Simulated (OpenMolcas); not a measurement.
# Ir⁵⁺ among point charges: CASSCF and CASPT2 levels and susceptibility

Aim: the splitting of the states of Ir⁵⁺ in the field of 6 point charges, its lowest levels with spin-orbit coupling and its magnetic susceptibility.

Program: OpenMolcas 26.06. Level of theory: state-averaged CASSCF and CASPT2, spin-orbit coupling by RASSI with atomic mean-field integrals. These are calculated values, not measurements, unless marked.

## (1) The atom as given

- Species: Ir⁵⁺ (iridium, Z = 77, 72 electrons)
- Basis: ANO-RCC-VDZP [7s6p4d2f], 59 functions
- Scalar Hamiltonian: DKH2, point nucleus
- Inactive shells: 1s 2s 2p 3s 3p 3d 4s 4p 4d 4f 5s 5p
- Active space: 4 electrons in 5 orbitals (5d)
- Some configurations of this space: 5d4
- Orbitals: optimised for each spin and parity, averaged over all roots

The outer shells:

5d4
```
5d [↑ ][↑ ][↑ ][↑ ][  ]
```

The ion sits among 6 point charges of -0.85 e arranged as a trigonal prism (D3h), 1.93 Å from the ion, with a polar angle of 57.4° against the regular 49.1°.

The work runs as a chain of OpenMolcas steps in one folder; each step below is one input file. Labels, J, g values, rates, χT and fits are worked out afterwards by a script from the matrices that RASSI stores.

## (2) Basis and integrals

a.inp

```
&GATEWAY
Coord
1

Ir 0.0 0.0 0.0
Basis=ANO-RCC-VDZP
Group=NoSym
NoMove
AngMom=0.0 0.0 0.0
AMFI
XField
6 Angstrom 0
1.626786 0.000000 1.038494 -0.850000
-0.813393 1.408838 1.038494 -0.850000
-0.813393 -1.408838 1.038494 -0.850000
1.626786 0.000000 -1.038494 -0.850000
-0.813393 1.408838 -1.038494 -0.850000
-0.813393 -1.408838 -1.038494 -0.850000
&SEWARD
```

Run with:

```console
> OMP_NUM_THREADS=1 MOLCAS_MEM=1689 MOLCAS_PROJECT=a pymolcas a.inp > a.log
```

Log:

```text
Basis set label: IR.ANO-RCC...7S6P4D2F.

      Electronic valence basis set:
      ------------------
      Associated Effective Charge  77.000000 au
      Associated Actual Charge     77.000000 au
      Nuclear Model: Point charge

      Shell  nPrim  nBasis  Cartesian Spherical Contaminant
         s      24       7        X
         p      21       6        X
         d      15       4                 X
         f      11       2                 X
                  Relativistic Douglas-Kroll-Hess integrals:
                    - DKH order of Hamiltonian: 2
                    - DKH order of Properties : 0
                  Atomic mean-field integrals
```

## (3) CASSCF: quintets, 5 roots

a.inp

```
&RASSCF
FileOrb=start.orb
Symmetry=1
Spin=5
nActEl=4 0 0
Inactive=34
Ras2=5
CIRoot=5 5 1
SDav=5
CIMx=300
Iter=120 100
PrWF=0.3
OrbListing=Nothing
MaxOrb=0
>>> COPY $Project.JobIph JOB001
```

start.orb holds the contracted functions of the basis, ordered by shell, or the orbitals of the step before.

Log, shortened:

```text
[...]
      Number of active orbitals                  5
[...]
      Spin quantum number                      2.0
[...]
      Active orbitals                            5
[...]
      Number of CSFs                             5
      Number of root(s) required                 5
[...]
      Convergence after  7 iterations
[...]
      Natural orbitals and occupation numbers for root  1
      sym 1:   0.000000   1.000000   1.000000   1.000000   1.000000
      Natural orbitals and occupation numbers for root  2
      sym 1:   1.000000   1.000000   1.000000   1.000000  -0.000000
      Natural orbitals and occupation numbers for root  3
      sym 1:   1.000000   0.000000   1.000000   1.000000   1.000000
::    RASSCF root number  1 Total energy: -17812.16431973
::    RASSCF root number  2 Total energy: -17812.16431973
::    RASSCF root number  3 Total energy: -17812.16359617
::    RASSCF root number  4 Total energy: -17812.16359617
::    RASSCF root number  5 Total energy: -17812.15025792
```

## (4) CASSCF: triplets, 45 roots

a.inp

```
&RASSCF
FileOrb=start.orb
Symmetry=1
Spin=3
nActEl=4 0 0
Inactive=34
Ras2=5
CIRoot=45 45 1
SDav=45
CIMx=300
Iter=120 100
PrWF=0.3
OrbListing=Nothing
MaxOrb=0
>>> COPY $Project.JobIph JOB002
```

Run with:

```console
> OMP_NUM_THREADS=1 MOLCAS_MEM=1689 MOLCAS_PROJECT=a pymolcas a.inp > a.log
```

Log, shortened:

```text
[...]
      Number of active orbitals                  5
[...]
      Spin quantum number                      1.0
[...]
      Active orbitals                            5
[...]
      Number of CSFs                            45
      Number of root(s) required                45
[...]
      Convergence after  7 iterations
[...]
      Natural orbitals and occupation numbers for root  1
      sym 1:   0.894739   0.212227   1.786067   0.212227   0.894739
      Natural orbitals and occupation numbers for root  2
      sym 1:   0.759755   0.779481   1.367894   0.351987   0.740883
      Natural orbitals and occupation numbers for root  3
      sym 1:   0.741136   0.351987   1.367902   0.759495   0.779481
::    RASSCF root number  1 Total energy: -17812.08309590
::    RASSCF root number  2 Total energy: -17812.07878419
::    RASSCF root number  3 Total energy: -17812.07878419
[...]
::    RASSCF root number 27 Total energy: -17812.04619918
::    RASSCF root number 28 Total energy: -17812.04619918
::    RASSCF root number 29 Total energy: -17812.04605025
::    RASSCF root number 30 Total energy: -17812.04605025
```

## (5) CASSCF: singlets, 50 roots

a.inp

```
&RASSCF
FileOrb=start.orb
Symmetry=1
Spin=1
nActEl=4 0 0
Inactive=34
Ras2=5
CIRoot=50 50 1
SDav=50
CIMx=300
Iter=120 100
PrWF=0.3
OrbListing=Nothing
MaxOrb=0
>>> COPY $Project.JobIph JOB003
```

Log, shortened:

```text
[...]
      Number of active orbitals                  5
[...]
      Spin quantum number                      0.0
[...]
      Active orbitals                            5
[...]
      Number of CSFs                            50
      Number of root(s) required                50
[...]
      Convergence after  7 iterations
[...]
      Natural orbitals and occupation numbers for root  1
      sym 1:   0.071444   0.072119   1.856576   0.999933   0.999928
      Natural orbitals and occupation numbers for root  2
      sym 1:   0.072119   0.071444   1.856576   0.999926   0.999935
      Natural orbitals and occupation numbers for root  3
      sym 1:   0.404889   0.753077   1.684068   0.404889   0.753077
::    RASSCF root number  1 Total energy: -17812.04045390
::    RASSCF root number  2 Total energy: -17812.04045390
::    RASSCF root number  3 Total energy: -17812.03498095
[...]
::    RASSCF root number 27 Total energy: -17811.98565314
::    RASSCF root number 28 Total energy: -17811.98165167
::    RASSCF root number 29 Total energy: -17811.96818251
::    RASSCF root number 30 Total energy: -17811.96642908
```

## (6) RASSI: spin-orbit coupling between the states

a.inp

```
&RASSI
NrOfJobIphs=3 5 45 50
1 2 3 4 5
1 2 3 4 5 6 7 8 9 10 11 12 13 14 15 16 17 18 19 20 21 22 23 24 25 26 27
28 29 30 31 32 33 34 35 36 37 38 39 40 41 42 43 44 45
1 2 3 4 5 6 7 8 9 10 11 12 13 14 15 16 17 18 19 20 21 22 23 24 25 26 27
28 29 30 31 32 33 34 35 36 37 38 39 40 41 42 43 44 45 46 47 48 49 50
IphNames
JOB001
JOB002
JOB003
EJob
SpinOrbit
DIPRint=1.0
SOCoupling=1000.0
Subsets=2
Property=9
'ANGMOM' 1 'ANGMOM' 2 'ANGMOM' 3 'MLTPL  1' 1 'MLTPL  1' 2 'MLTPL  1' 3
'AMFI' 1 'AMFI' 2 'AMFI' 3
SOProperty=3
'ANGMOM' 1 'ANGMOM' 2 'ANGMOM' 3
```

Run with:

```console
> OMP_NUM_THREADS=1 MOLCAS_MEM=1689 MOLCAS_PROJECT=a pymolcas a.inp > a.log
```

Log, shortened:

```text
SPIN-FREE ENERGIES:
  (Shifted by EMIN (a.u.) =     -17812.1643197275)
 SF State       Relative EMIN(au)   Rel lowest level(eV)    D:o, cm**(-1)      L_eff
     1             0.0000000000        0.0000000000              0.0000         2.0
     2             0.0000000000        0.0000000000              0.0000         2.0
     3             0.0007235571        0.0196889914            158.8024         2.0
     4             0.0007235571        0.0196889914            158.8024         2.0
     5             0.0140618047        0.3826411978           3086.2094         2.0
     6             0.0812238268        2.2102129230          17826.5694         4.5
     7             0.0855355343        2.3275404617          18772.8799         4.8
     8             0.0855355343        2.3275404617          18772.8799         4.8
     9             0.0880338093        2.3955219865          19321.1878         4.4
    10             0.0880928729        2.3971291909          19334.1508         4.4
[...]
Eigenvalues of complex Hamiltonian:
   -----------------------------------
  (Shifted by EMIN (a.u.) =     -17812.1643197275)
 SO State       Relative EMIN(au)   Rel lowest level(eV)    D:o, cm**(-1)     J-value
     1            -0.0759589314        0.0000000000              0.0000         0.1
     2            -0.0531843586        0.6197276954           4998.4410         1.0
     3            -0.0499829650        0.7068420527           5701.0656         0.7
     4            -0.0499829650        0.7068420524           5701.0656         0.7
     5            -0.0304224865        1.2391097895           9994.0945         1.8
     6            -0.0304224865        1.2391097897           9994.0945         1.8
     7            -0.0284908988        1.2916709679          10418.0289         1.1
     8            -0.0284908988        1.2916709679          10418.0289         1.1
     9            -0.0278440487        1.3092726571          10559.9961         2.1
    10            -0.0133467112        1.7037653071          13741.7939         1.3
    11            -0.0133415247        1.7039064390          13742.9322         1.3
[...]
```

These steps took 29 s in all on 1 thread of Intel Xeon Platinum 8488C (Sapphire Rapids), shared host.

Spin-free states, with their symmetry labels:

| state | degeneracy | E (cm-1) | free-ion L (%) |
| --- | --- | --- | --- |
| 5E | 2 | 0 | D (100) |
| 5E | 2 | 159 | D (100) |
| 5A1 | 1 | 3086 | D (100) |
| 3A2 | 1 | 17827 | H (76) |
| 3E | 2 | 18773 | H (92) |
| 3A2 | 1 | 19321 | H (60) |
| 3A1 | 1 | 19334 | H (60) |
| 3E | 2 | 19512 | H (100) |
| 3E | 2 | 19887 | H (95) |
| 3E | 2 | 20813 | H (91) |
| 3A2 | 1 | 21617 | F (42) |
| 3E | 2 | 22198 | P (71) |
| 3E | 2 | 22929 | F (77) |
| 3E | 2 | 23471 | F (79) |
| 3A1 | 1 | 23548 | G (55) |
| 3A2 | 1 | 23554 | G (52) |
| 3A2 | 1 | 24222 | P (53) |
| 3A2 | 1 | 24267 | F (53) |
| 3A1 | 1 | 24272 | F (55) |
| 3E | 2 | 24375 | G (83) |
| 3A1 | 1 | 25544 | G (95) |
| 3E | 2 | 25924 | G (91) |
| 3E | 2 | 25957 | G (74) |
| 1E | 2 | 27185 | I (72) |

With spin-orbit coupling:

```tsv
E (cm-1)	Degeneracy	Label	2S+1	g
0.0	1	A1	5	
4998	1	A2	5	
5701	2	E	5	0.00 0.00 2.67
9994	2	E	5	0.00 0.00 3.47
10418	2	E	5	0.00 0.00 5.27
10560	1	A1	5	
13742	1	A1	5	
13743	1	A2	5	
13747	1	A2	5	
14071	2	E	5	0.00 0.00 2.10
14710	2	E	5	0.00 0.00 5.32
16173	2	E	5	0.00 0.00 11.17
16409	1	A1	5	
16411	1	A2	5	
17332	2	E	5	0.00 0.00 6.62
17460	1	A1	5	
17522	2	E	5	0.00 0.00 3.33
23670	1	A1	3	
25784	2	E	3	0.00 0.00 1.92
25919	2	E	3	0.00 0.00 3.46
26077	2	E	3	0.00 0.00 7.64
26702	1	A1	3	
26735	1	A1	3	
26739	1	A2	3
```

The table of states holds 24 of 66 computed; the rest, higher up, is left out. Labels of spin-orbit levels are those of the rotation subgroup (D3 for D3h). Principal g values are given for doublets only; a zero marks a field direction without first-order Zeeman splitting.

Powder χT (cm³ K/mol): 0.00 at 2 K, 0.00 at 5 K, 0.00 at 10 K, 0.00 at 20 K, 0.01 at 50 K, 0.02 at 100 K, 0.02 at 150 K, 0.03 at 200 K, 0.04 at 250 K, 0.05 at 300 K.

(Continued in part 2 of 2.)
